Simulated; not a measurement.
**AsH (triplet): one geometry, many settings at distance As1–H2 = 1.223 Å**

Aim: run AsH (triplet) at one geometry under a spread of methods and options, and see what each costs and gives.

The runs use an electronic-structure code, Gaussian basis; the settings change from run to run.

14 further runs of the same task are left out: 1 for a known fault of the program, 9 that didn't finish, 4 set aside as unsound or not needed.

## (1) What is computed

The geometry derives from a PBE0/def2-TZVP stationary point (not a proven minimum). One bond is set to the value named and the two fragments are kept rigid. No spin-orbit coupling is included. The filled d shell of As may be among the frozen orbitals whatever the setting's name suggests; the logs give the count.

2 atoms, charge 0, spin multiplicity 3.

Atoms are counted from 1 here; the program's logs count them from 0.

Bond lengths: As1–H2 1.223 Å.

## (2) HF/aug-cc-pVDZ

File in.yaml:

```yaml
crystal:
  periodic: [false, false, false]
  atoms:
    - {symbol: As, position_ang: [0.000000, 0.000000, 0.000000]}
    - {symbol: H, position_ang: [0.000000, 0.000000, 1.223000]}
basis:
  gaussian: {orbitals: aug-cc-pVDZ}
magnetization: {spin_polarized: true, initial_magnetization: 2}
hamiltonian: {xc: hf}
output: {forces: true, orbitals: {seedname: orbitals}}
```

The run is started by

```bash
$ dft run in.yaml --threads 1 --pin off --events-out ev --progress --plain --max-ram 2393MiB
```

What it wrote:

```text
Functional definition: HF
  name "HF"
  cite "Fock, Z. Phys. 61, 126 (1930) doi:10.1007/BF01340294"
  parent pbe
  exchange = exact_x
  correlation = 0
511 factors; integrals over basis functions are off by at most 2.3e-4 eV
mean field evaluation 1: about -60808.5186 eV, gradient 5.6e0 eV
mean field evaluation 2: about -60808.5190 eV, gradient 5.6e0 eV
mean field evaluation 4: about -60808.8962 eV, gradient 4.4e-1 eV
mean field evaluation 8: about -60808.8995 eV, gradient 9.6e-5 eV
mean field -60808.89951094 eV, -2234.6858392745 hartree, gradient 1.3e-5 eV, S^2 2.019241; 0 other end points of the search recorded, 0 dependent functions left out
the calculation of the forces begins
reference -60808.89951094 eV, -2234.6858392745 hartree; 18, 16 occupied and 27, 29 virtual orbitals, 511 factors
Total energy: -60808.89951094 eV, -2234.6858392745 hartree
Atom 0 at     0.000000     0.000000     0.000000 Å, force     0.000000     0.000000   -11.634702 eV/Å
Atom 1 at     0.000000     0.000000     1.223000 Å, force    -0.000000    -0.000000    11.634702 eV/Å
Dipole moment:    -0.000000    -0.000000     0.172941 e Å
```

Wall time 0.45 s (1 thread of Intel Xeon 6975P-C, shared host).

From the report: ⟨S²⟩ of the determinant 2.019 (pure triplet: 2.00).

## (3) CCSD on ROHF/aug-cc-pVDZ

File in.yaml:

```yaml
crystal:
  periodic: [false, false, false]
  atoms:
    - {symbol: As, position_ang: [0.000000, 0.000000, 0.000000]}
    - {symbol: H, position_ang: [0.000000, 0.000000, 1.223000]}
basis:
  gaussian: {orbitals: aug-cc-pVDZ}
magnetization: {spin_polarized: false, initial_magnetization: 2}
correlation: {method: ccsd, electrons: valence, diis_vectors: 2}
```

The command is unchanged.

What it wrote, cut to the lines that bear on the results:

```text
Functional definition: HF
  name "HF"
  cite "Fock, Z. Phys. 61, 126 (1930) doi:10.1007/BF01340294"
  parent pbe
[...]
511 factors; integrals over basis functions are off by at most 2.3e-4 eV
[...]
mean field -60808.74188112 eV, -2234.6800464854 hartree, gradient 4.4e-7 eV, S^2 2.000000; 0 other end points of the search recorded, 0 dependent functions left out
9 core orbitals not correlated: weight in the atoms' cores, before any rotation towards them, 1.000 or more for the frozen orbitals, at most 0.000 for the correlated occupied ones
reference -60808.74188112 eV, -2234.6800464854 hartree; 9, 7 occupied and 27, 29 virtual orbitals, 511 factors
second order -2.71302303 eV of doubles, -0.09097839 eV of singles
cycle   1  -3.16059031 eV  change   -3.5e-1 eV  update   4.4e-2
[...]
cycle   8  -3.28285065 eV  change   -4.3e-6 eV  update   1.5e-5
Total energy: -60812.02473176 eV, -2234.8006890214 hartree
```

It took 0.66 s on 1 thread of Intel Xeon 6975P-C, shared host.

From the report: correlation -3.2829 eV; T1 0.011; largest double amplitude 0.04.

## (4) FCI/6-31G

File in.yaml:

```yaml
crystal:
  periodic: [false, false, false]
  atoms:
    - {symbol: As, position_ang: [0.000000, 0.000000, 0.000000]}
    - {symbol: H, position_ang: [0.000000, 0.000000, 1.223000]}
basis:
  gaussian: {orbitals: 6-31G}
magnetization: {spin_polarized: false, initial_magnetization: 2}
correlation: {method: fci, electrons: outside_noble_gas}
scf: {lower_state_search: light}
```

The command is unchanged.

What it wrote:

```text
Functional definition: HF
  name "HF"
  cite "Fock, Z. Phys. 61, 126 (1930) doi:10.1007/BF01340294"
  parent pbe
  exchange = exact_x
  correlation = 0
457 factors; integrals over basis functions are off by at most 4.2e-8 eV
mean field evaluation 1: about -60799.6975 eV, gradient 6.9e0 eV
mean field evaluation 2: about -60799.6997 eV, gradient 7.0e0 eV
mean field evaluation 4: about -60799.9766 eV, gradient 9.8e-1 eV
mean field evaluation 8: about -60799.9786 eV, gradient 2.0e-4 eV
mean field -60799.97864437 eV, -2234.3580034750 hartree, gradient 2.3e-6 eV, S^2 2.000000; 0 other end points of the search recorded, 0 dependent functions left out
mean field evaluation 16: about -60800.0616 eV, gradient 1.7e-1 eV
14 core orbitals not correlated: weight in the atoms' cores, before any rotation towards them, 0.997 or more for the frozen orbitals, at most 0.001 for the correlated occupied ones
reference -60799.97864437 eV, -2234.3580034750 hartree; 4, 2 occupied and 13, 15 virtual orbitals, 457 factors
state -60801.08867822 eV, -2234.3987964665 hartree
Total energy: -60801.08867822 eV, -2234.3987964665 hartree
```

Wall time 0.6 s (1 thread of Intel Xeon 6975P-C, shared host).

From the report: 114,548 determinants, symmetry A2.

## (5) MP2 on UHF/aug-cc-pVDZ

File in.yaml:

```yaml
crystal:
  periodic: [false, false, false]
  atoms:
    - {symbol: As, position_ang: [0.000000, 0.000000, 0.000000]}
    - {symbol: H, position_ang: [0.000000, 0.000000, 1.223000]}
basis:
  gaussian: {orbitals: aug-cc-pVDZ}
magnetization: {spin_polarized: true, initial_magnetization: 2}
correlation: {method: mp2, electrons: outside_noble_gas}
```

Launched as before.

What it wrote:

```text
Functional definition: HF
  name "HF"
  cite "Fock, Z. Phys. 61, 126 (1930) doi:10.1007/BF01340294"
  parent pbe
  exchange = exact_x
  correlation = 0
511 factors; integrals over basis functions are off by at most 2.3e-4 eV
mean field evaluation 1: about -60808.5186 eV, gradient 5.6e0 eV
mean field evaluation 2: about -60808.5190 eV, gradient 5.6e0 eV
mean field evaluation 4: about -60808.8962 eV, gradient 4.4e-1 eV
mean field evaluation 8: about -60808.8995 eV, gradient 9.6e-5 eV
mean field -60808.89951094 eV, -2234.6858392745 hartree, gradient 8.9e-7 eV, S^2 2.019241; 0 other end points of the search recorded, 0 dependent functions left out
14 core orbitals not correlated: weight in the atoms' cores, before any rotation towards them, 0.999 or more for the frozen orbitals, at most 0.001 for the correlated occupied ones
reference -60808.89951094 eV, -2234.6858392745 hartree; 4, 2 occupied and 27, 29 virtual orbitals, 511 factors
second order -2.06530171 eV of doubles, -0.00000000 eV of singles
Total energy: -60810.96481265 eV, -2234.7617377124 hartree
```

Run time: 0.36 s. Hardware: 1 thread of Intel Xeon 6975P-C, shared host.

From the report: ⟨S²⟩ of the determinant 2.019 (pure triplet: 2.00).

## (6) CASCI(6,6)/aug-cc-pVDZ

File in.yaml:

```yaml
crystal:
  periodic: [false, false, false]
  atoms:
    - {symbol: As, position_ang: [0.000000, 0.000000, 0.000000]}
    - {symbol: H, position_ang: [0.000000, 0.000000, 1.223000]}
basis:
  gaussian: {orbitals: aug-cc-pVDZ}
magnetization: {spin_polarized: false, initial_magnetization: 2}
hamiltonian: {pseudopotentials: {relativity: none}}
correlation: {active_space: {window: {electrons: 6, orbitals: 6}, fixed_orbitals: true}}
```

The command is unchanged.

What it wrote:

```text
Functional definition: HF
  name "HF"
  cite "Fock, Z. Phys. 61, 126 (1930) doi:10.1007/BF01340294"
  parent pbe
  exchange = exact_x
  correlation = 0
511 factors; integrals over basis functions are off by at most 2.3e-4 eV
mean field evaluation 1: about -60808.4438 eV, gradient 6.4e0 eV
mean field evaluation 2: about -60808.4442 eV, gradient 6.3e0 eV
mean field evaluation 4: about -60808.7398 eV, gradient 6.4e-1 eV
mean field evaluation 8: about -60808.7419 eV, gradient 1.3e-4 eV
mean field -60808.74188112 eV, -2234.6800464854 hartree, gradient 4.4e-7 eV, S^2 2.000000; 0 other end points of the search recorded, 0 dependent functions left out
reference -60808.74188112 eV, -2234.6800464854 hartree; 18, 16 occupied and 27, 29 virtual orbitals, 511 factors
state -60808.75455995 eV, -2234.6805124238 hartree
Total energy: -60808.75455995 eV, -2234.6805124238 hartree
```

It took 0.33 s on 1 thread of Intel Xeon 6975P-C, shared host.

From the report: 104 determinants; active occupations 2.00, 2.00, 1.00, 1.00, 0.00, 0.00.

## (7) NEVPT4(SD)(4,3)/def2-mTZVP

File in.yaml:

```yaml
crystal:
  periodic: [false, false, false]
  atoms:
    - {symbol: As, position_ang: [0.000000, 0.000000, 0.000000]}
    - {symbol: H, position_ang: [0.000000, 0.000000, 1.223000]}
basis:
  gaussian: {orbitals: def2-mTZVP}
magnetization: {spin_polarized: false, initial_magnetization: 2}
correlation: {method: fic_nevpt4_sd, electrons: outside_noble_gas, active_space: {window: {electrons: 4, orbitals: 3}}}
scf: {lower_state_search: full}
```

Launched as before.

What it wrote, cut to the lines that bear on the results:

```text
Functional definition: HF
  name "HF"
  cite "Fock, Z. Phys. 61, 126 (1930) doi:10.1007/BF01340294"
  parent pbe
[...]
410 factors; integrals over basis functions are off by at most 1.1e-3 eV
[...]
mean field -60809.34806388 eV, -2234.7023232911 hartree, gradient 1.2e-6 eV, S^2 2.000000; 5 other end points of the search recorded, 0 dependent functions left out
reference -60809.34806388 eV, -2234.7023232911 hartree; 18, 16 occupied and 21, 23 virtual orbitals, 410 factors
state -60809.34806388 eV, -2234.7023232911 hartree
state -60809.34806388 eV, -2234.7023232911 hartree; corrected -60811.84273306 eV, -2234.7940006924 hartree
WARN: 1 active orbitals are nearly empty or full. The corrections depend on them more than the energy does, and are more stable in an active space without them
Total energy: -60811.84273306 eV, -2234.7940006924 hartree
```

Wall time 0.72 s (1 thread of Intel Xeon 6975P-C, shared host).

From the report: 2 determinants; active occupations 2.00, 1.00, 1.00. The report marks this result as in doubt.

## (8) NEVPT2(4,3)/def2-SVP

File in.yaml:

```yaml
crystal:
  periodic: [false, false, false]
  atoms:
    - {symbol: As, position_ang: [0.000000, 0.000000, 0.000000]}
    - {symbol: H, position_ang: [0.000000, 0.000000, 1.223000]}
basis:
  gaussian: {orbitals: def2-SVP, point_charges: [{charge: -1.00, position_ang: [2.860, -0.236, 0.374]}]}
magnetization: {spin_polarized: false, initial_magnetization: 2}
correlation: {method: sc_nevpt2, electrons: valence, active_space: {window: {electrons: 4, orbitals: 3}}}
```

Same command.

What it wrote:

```text
Functional definition: HF
  name "HF"
  cite "Fock, Z. Phys. 61, 126 (1930) doi:10.1007/BF01340294"
  parent pbe
  exchange = exact_x
  correlation = 0
371 factors; integrals over basis functions are off by at most 1.0e-3 eV
mean field evaluation 1: about -60802.0236 eV, gradient 7.2e0 eV
mean field evaluation 2: about -60802.0240 eV, gradient 7.2e0 eV
mean field evaluation 4: about -60802.2963 eV, gradient 1.0e0 eV
mean field evaluation 8: about -60802.3006 eV, gradient 2.7e-3 eV
mean field -60802.30055948 eV, -2234.4433322815 hartree, gradient 5.5e-6 eV, S^2 2.000000; 0 other end points of the search recorded, 0 dependent functions left out
reference -60802.30055948 eV, -2234.4433322815 hartree; 18, 16 occupied and 19, 21 virtual orbitals, 371 factors
state -60802.30055948 eV, -2234.4433322815 hartree
state -60802.30055948 eV, -2234.4433322815 hartree; corrected -60807.81267369 eV, -2234.6458987422 hartree
WARN: 1 active orbitals are nearly empty or full. The corrections depend on them more than the energy does, and are more stable in an active space without them
Total energy: -60807.81267369 eV, -2234.6458987422 hartree
```

It took 0.42 s on 1 thread of Intel Xeon 6975P-C, shared host.

From the report: 9 determinants; active occupations 2.00, 1.00, 1.00. The report marks this result as in doubt.

## (9) CCSD on UHF/aug-cc-pVDZ

File in.yaml:

```yaml
crystal:
  periodic: [false, false, false]
  atoms:
    - {symbol: As, position_ang: [0.000000, 0.000000, 0.000000]}
    - {symbol: H, position_ang: [0.000000, 0.000000, 1.223000]}
basis:
  gaussian: {orbitals: aug-cc-pVDZ}
magnetization: {spin_polarized: true, initial_magnetization: 2}
correlation: {method: ccsd, electrons: valence}
```

Launched as before.

What it wrote, cut to the lines that bear on the results:

```text
Functional definition: HF
  name "HF"
  cite "Fock, Z. Phys. 61, 126 (1930) doi:10.1007/BF01340294"
  parent pbe
[...]
511 factors; integrals over basis functions are off by at most 2.3e-4 eV
[...]
mean field -60808.89951094 eV, -2234.6858392745 hartree, gradient 8.9e-7 eV, S^2 2.019241; 0 other end points of the search recorded, 0 dependent functions left out
9 core orbitals not correlated: weight in the atoms' cores, before any rotation towards them, 1.000 or more for the frozen orbitals, at most 0.000 for the correlated occupied ones
reference -60808.89951094 eV, -2234.6858392745 hartree; 9, 7 occupied and 27, 29 virtual orbitals, 511 factors
second order -2.62065153 eV of doubles, -0.00000000 eV of singles
cycle   1  -2.97968022 eV  change   -3.6e-1 eV  update   4.8e-2
[...]
cycle   8  -3.12844595 eV  change   -1.0e-7 eV  update   1.7e-5
Total energy: -60812.02795689 eV, -2234.8008075425 hartree
```

Run time: 0.63 s. Hardware: 1 thread of Intel Xeon 6975P-C, shared host.

From the report: ⟨S²⟩ of the determinant 2.019 (pure triplet: 2.00); correlation -3.1284 eV; T1 0.008; largest double amplitude 0.04.

## (10) CCSD/STO-3G

File in.yaml:

```yaml
crystal:
  periodic: [false, false, false]
  atoms:
    - {symbol: As, position_ang: [0.000000, 0.000000, 0.000000]}
    - {symbol: H, position_ang: [0.000000, 0.000000, 1.223000]}
basis:
  gaussian: {orbitals: STO-3G}
magnetization: {spin_polarized: true, initial_magnetization: 2}
hamiltonian: {xc: {name: PBE}}
correlation: {method: ccsd, electrons: outside_noble_gas}
```

The command is unchanged.

What it wrote, cut to the lines that bear on the results:

```text
Functional definition: PBE
  name "PBE"
  cite "Perdew, Burke & Ernzerhof, Phys. Rev. Lett. 77, 3865 (1996) doi:10.1103/PhysRevLett.77.3865"
  parent pbe
[...]
185 factors; integrals over basis functions are off by at most 7.7e-6 eV
[...]
mean field -60155.11333777 eV, -2210.6596405629 hartree, gradient 4.4e-6 eV, S^2 2.001773; 0 other end points of the search recorded, 0 dependent functions left out
14 core orbitals not correlated: weight in the atoms' cores, before any rotation towards them, 0.960 or more for the frozen orbitals, at most 0.012 for the correlated occupied ones
reference -60131.21210264 eV, -2209.7812863726 hartree; 4, 2 occupied and 1, 3 virtual orbitals, 185 factors
second order -0.26057976 eV of doubles, -0.04202470 eV of singles
cycle   1  -0.38485711 eV  change   -8.3e-2 eV  update   2.2e-2
[...]
cycle   7  -0.42429169 eV  change    6.6e-6 eV  update   2.8e-6
Total energy: -60131.63639433 eV, -2209.7968788046 hartree
```

Wall time 0.21 s (1 thread of Intel Xeon 6975P-C, shared host).

From the report: ⟨S²⟩ of the determinant 2.002 (pure triplet: 2.00); correlation -0.4243 eV; T1 0.011; largest double amplitude 0.06. The orbitals are Kohn-Sham ones, so correlation energy and T1 don't compare with those on Hartree-Fock orbitals.

## (11) The runs in one table

Where basis and cores are those of an earlier FCI/aug-cc-pVDZ run (-60811.5558 eV), and the state is the same kind, the miss against it is given. † marks a result that the program doubts.

```
                                         level         correlated  functions  energy (eV)  from FCI (meV)    time
                                HF/aug-cc-pVDZ                            45  -60808.8995          2656.3  0.45 s
                      CCSD on ROHF/aug-cc-pVDZ            valence         45  -60812.0247                  0.66 s
                                     FCI/6-31G  outside noble gas         31  -60801.0887                   0.6 s
                        MP2 on UHF/aug-cc-pVDZ  outside noble gas         45  -60810.9648           591.0  0.36 s
                        CASCI(6,6)/aug-cc-pVDZ                            45  -60808.7546                  0.33 s
                  NEVPT4(SD)(4,3)/def2-mTZVP †  outside noble gas         39  -60811.8427                  0.72 s
NEVPT2(4,3)/def2-SVP (beside a point charge) †            valence         37  -60807.8127                  0.42 s
                       CCSD on UHF/aug-cc-pVDZ            valence         45  -60812.0280                  0.63 s
                 CCSD/STO-3G (on PBE orbitals)  outside noble gas         19  -60131.6364                  0.21 s
```

## (12) Results

```
quantity                                  value
    runs                                      9
quickest  CCSD/STO-3G (on PBE orbitals), 0.21 s
 slowest   NEVPT4(SD)(4,3)/def2-mTZVP †, 0.72 s
```

What this shows: Total energies in different bases, with other cores or another treatment of relativity can't be set against each other. NEVPT4(SD)(4,3)/def2-mTZVP † took 3 times as long as CCSD/STO-3G (on PBE orbitals); the jobs differ in more than the method. Hartree-Fock, CASSCF and CASCI lack dynamic correlation by design.
